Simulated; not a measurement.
# The cluster Zr₂Se₄: the relaxed shape and its frontier levels

What does the cluster Zr₂Se₄ look like as a singlet, and where do its frontier electrons sit?

The runs use an electronic-structure code, Gaussian basis; RKS PBE0-D4/def2-TZVP.

Levels to be run: a search for the lowest solution at PBE0-D4/def2-SVP; a single point at PBE0-D4/def2-TZVP.

2 further runs of the same task are left out: 2 set aside as unsound or not needed.

### 1 The geometry

The singlet was relaxed beforehand with PBE-D4/def2-SVP. At that level it is the lowest of the isomers that a small search found.

6 atoms, charge 0, spin multiplicity 1.

Atoms are counted from 1 here; the program's logs count them from 0.

Bond lengths: Zr1–Se3 2.685 Å, Zr1–Se4 2.685 Å, Zr1–Se5 2.367 Å, Zr1–Se6 2.693 Å, Zr2–Se3 2.505 Å, Zr2–Se4 2.505 Å, Zr2–Se6 2.503 Å. Angles: Se3–Zr1–Se4 87.7°, Se3–Zr1–Se5 126.4°, Se3–Zr1–Se6 87.7°, Se4–Zr1–Se5 126.4°, Se4–Zr1–Se6 87.6°, Se5–Zr1–Se6 127.9°, Se3–Zr2–Se4 95.9°, Se3–Zr2–Se6 96.1°, Se4–Zr2–Se6 96.0°, Zr1–Se3–Zr2 67.8°, Zr1–Se4–Zr2 67.8°, Zr1–Se6–Zr2 67.7°.

Zr takes a core potential in the def2 sets. No spin-orbit coupling is included.

Bonds by kind at the end (by distance):

| bond | count | shortest (Å) | longest (Å) |
| --- | --- | --- | --- |
| Se–Zr | 7 | 2.367 | 2.693 |

### 2 Searching for the lowest solution, PBE0-D4/def2-SVP

start.molden holds the orbitals of an earlier run on this state, given as this run's starting guess.

Contents of in.yaml:

```yaml
crystal:
  periodic: [false, false, false]
  atoms:
    - {symbol: Zr, position_ang: [0.841740, 0.033869, -0.303950]}
    - {symbol: Zr, position_ang: [-1.877520, -0.069231, 0.696348]}
    - {symbol: Se, position_ang: [-1.255901, 1.456245, -1.191275]}
    - {symbol: Se, position_ang: [-0.772801, -2.110826, -0.245990]}
    - {symbol: Se, position_ang: [3.049634, 0.107121, -1.154912]}
    - {symbol: Se, position_ang: [0.014857, 0.582812, 2.199788]}
basis:
  gaussian: {orbitals: def2-SVP, initial_orbitals: start.molden}
hamiltonian: {xc: pbe0, dispersion: d4}
output: {orbitals: {seedname: orbitals}}
```

On the command line:

```console
dft run in.yaml --threads 4 --pin off --events-out ev --progress --plain --max-ram 8704MiB
```

The log of the run:

```text
Functional definition: PBE0
  name "PBE0"
  cite "Adamo & Barone, J. Chem. Phys. 110, 6158 (1999) doi:10.1063/1.478522"
  cite "Perdew, Burke & Ernzerhof, Phys. Rev. Lett. 77, 3865 (1996) doi:10.1103/PhysRevLett.77.3865"
  parent pbe
  parameter a = 0.25
  parameter kappa = 0.804
  parameter beta = 0.06672455060314922
  exchange = (1 - a)*pbe_x(kappa = kappa, mu = beta*pi^2/3) + a*exact_x
  correlation = pbe_c(beta = beta)
1888 factors; integrals over basis functions are off by at most 5.1e-4 eV
mean field evaluation 1: about -263850.4809 eV, gradient 1.8e2 eV
mean field evaluation 2: about -263874.4038 eV, gradient 3.3e1 eV
mean field evaluation 4: about -263901.3046 eV, gradient 1.1e1 eV
mean field evaluation 8: about -263903.5282 eV, gradient 2.6e-1 eV
mean field evaluation 16: about -263902.9662 eV, gradient 1.2e1 eV
mean field evaluation 32: about -263903.5287 eV, gradient 2.8e-5 eV
mean field -263903.52868494 eV, -9698.2757989349 hartree, gradient 1.9e-5 eV, S^2 0.000000; 1 other end points of the search recorded, 0 dependent functions left out
reference -263903.52873624 eV, -9698.2758008202 hartree; 80, 80 occupied and 110, 110 virtual orbitals, 1888 factors
Total energy: -263903.92329420 eV, -9698.2903005579 hartree
```

Run time: 17 s. Hardware: 4 threads of Arm Neoverse V2, shared host; peak memory 0.74 GiB.

Report: HOMO -6.50 eV, LUMO -4.25 eV.

### 3 Single point, PBE0-D4/def2-TZVP

in.yaml: that of step 2 with these lines changed.

```diff
@@ -10,4 +10,5 @@
 basis:
-  gaussian: {orbitals: def2-SVP, initial_orbitals: start.molden}
+  gaussian: {orbitals: def2-TZVP, initial_orbitals: start.molden}
 hamiltonian: {xc: pbe0, dispersion: d4}
+scf: {omitted_lower_state_checks: [starts]}
 output: {orbitals: {seedname: orbitals}}
```

Same command.

The log of the run:

```text
Functional definition: PBE0
  name "PBE0"
  cite "Adamo & Barone, J. Chem. Phys. 110, 6158 (1999) doi:10.1063/1.478522"
  cite "Perdew, Burke & Ernzerhof, Phys. Rev. Lett. 77, 3865 (1996) doi:10.1103/PhysRevLett.77.3865"
  parent pbe
  parameter a = 0.25
  parameter kappa = 0.804
  parameter beta = 0.06672455060314922
  exchange = (1 - a)*pbe_x(kappa = kappa, mu = beta*pi^2/3) + a*exact_x
  correlation = pbe_c(beta = beta)
these checks for a lower state are left out or cut short: starts
2446 factors; their error is unknown
mean field evaluation 1: about -263933.0332 eV, gradient 2.2e2 eV
mean field evaluation 2: about -263934.3396 eV, gradient 3.5e0 eV
mean field evaluation 4: about -263936.0701 eV, gradient 7.3e-1 eV
mean field evaluation 8: about -263936.0706 eV, gradient 2.3e-5 eV
mean field -263936.07058021 eV, -9699.4716915285 hartree, gradient 2.3e-5 eV, S^2 0.000000; 0 other end points of the search recorded, 0 dependent functions left out
reference -263936.07062192 eV, -9699.4716930613 hartree; 80, 80 occupied and 192, 192 virtual orbitals, 2446 factors
Total energy: -263936.46517988 eV, -9699.4861927990 hartree
Checks for a lower state left out: starts
```

It took 19 s on 4 threads of Arm Neoverse V2, shared host; peak memory 1.5 GiB.

HOMO -6.49 eV, LUMO -4.21 eV.

Mulliken charges, from this run's orbitals:

| atom | value (e) |
| --- | --- |
| Zr1 | 0.92 |
| Zr2 | 0.94 |
| Se3 | -0.46 |
| Se4 | -0.46 |
| Se5 | -0.48 |
| Se6 | -0.46 |

Largest Mayer bond orders: Zr1–Se5 2.05; Zr2–Se6 1.40; Zr2–Se3 1.39; Zr2–Se4 1.39; Zr1–Se3 0.78; Zr1–Se4 0.78; Zr1–Se6 0.77; Zr1–Zr2 0.35.

The fields below are evaluated on a grid from the run's orbitals.

Frontier orbitals at PBE0-D4/def2-TZVP, with the share of their density that lies nearest to each atom:

| orbital | energy (eV) | lies on |
| --- | --- | --- |
| HOMO | -6.49 | Se3, Se4, Se6 about 33 % each |
| LUMO | -4.21 | Zr2 61 %; Zr1 16 %; Se5 9 % |

ELF in a plane through or near 3 of the atoms.

Ten even steps from ' ' (0.00) to '@' (0.82):
```
                                                        
                                                        
                          ..------::..                  
                        ::==******++--..                
                        --**##%%%%##++::                
        ..::----::    ..==##%%%%%%%%**--..              
    ..--**##%%%%##::    ::**##%%%%**--..                
    --##@@@@@@@@@@==  ....::++##++::::::..              
  ..**@@@@##==##@@====@@%%--::--::**@@@@++..            
  ::##@@%%==**::##==@@**##@@::..==@@::%%%%..            
  --##@@##--##==##++@@++++@@::..--@@==@@%%..            
  ::**@@@@**--**@@==++@@@@==::++--++%%%%--              
    --##@@@@@@@@@@==  ..::--##%%##++::..                
    ..==**##%%%%##--    ==%%%%##%%@@##--..              
        ..----==::    ::##@@@@##%%@@@@**--              
                      ::**%%@@@@@@@@%%++::              
                      ..==##@@@@@@%%**--..              
                        ..==**####++--..                
                            ..::....                    
                                                        
```
The map spans 11.7 Å across and 9.1 Å up, centred on the molecule. Atoms in the plane (x, y in Å): Zr1 (-0.9, 0.0), Zr2 (2.0, 0.0), Se5 (-3.3, 0.0).

On the surface of density 0.002 e/bohr³ the electrostatic potential runs from -0.99 V near Se5 to 7.05 V near Zr2.

### 4 Summary of results

| quantity | value |
| --- | --- |
| point group | C3v |
| commonest bond | Se–Zr, 7 of mean length 2.564 Å |
| HOMO, LUMO at PBE0-D4/def2-TZVP | -6.49, -4.21 eV |

In words: No usable vibrations, so a minimum isn't proven. The HOMO lies nearest to Se3, Se4, Se6 about 33 % each and the LUMO to Zr2 61 %; Zr1 16 %. Whether this spin is the lowest isn't tested here.
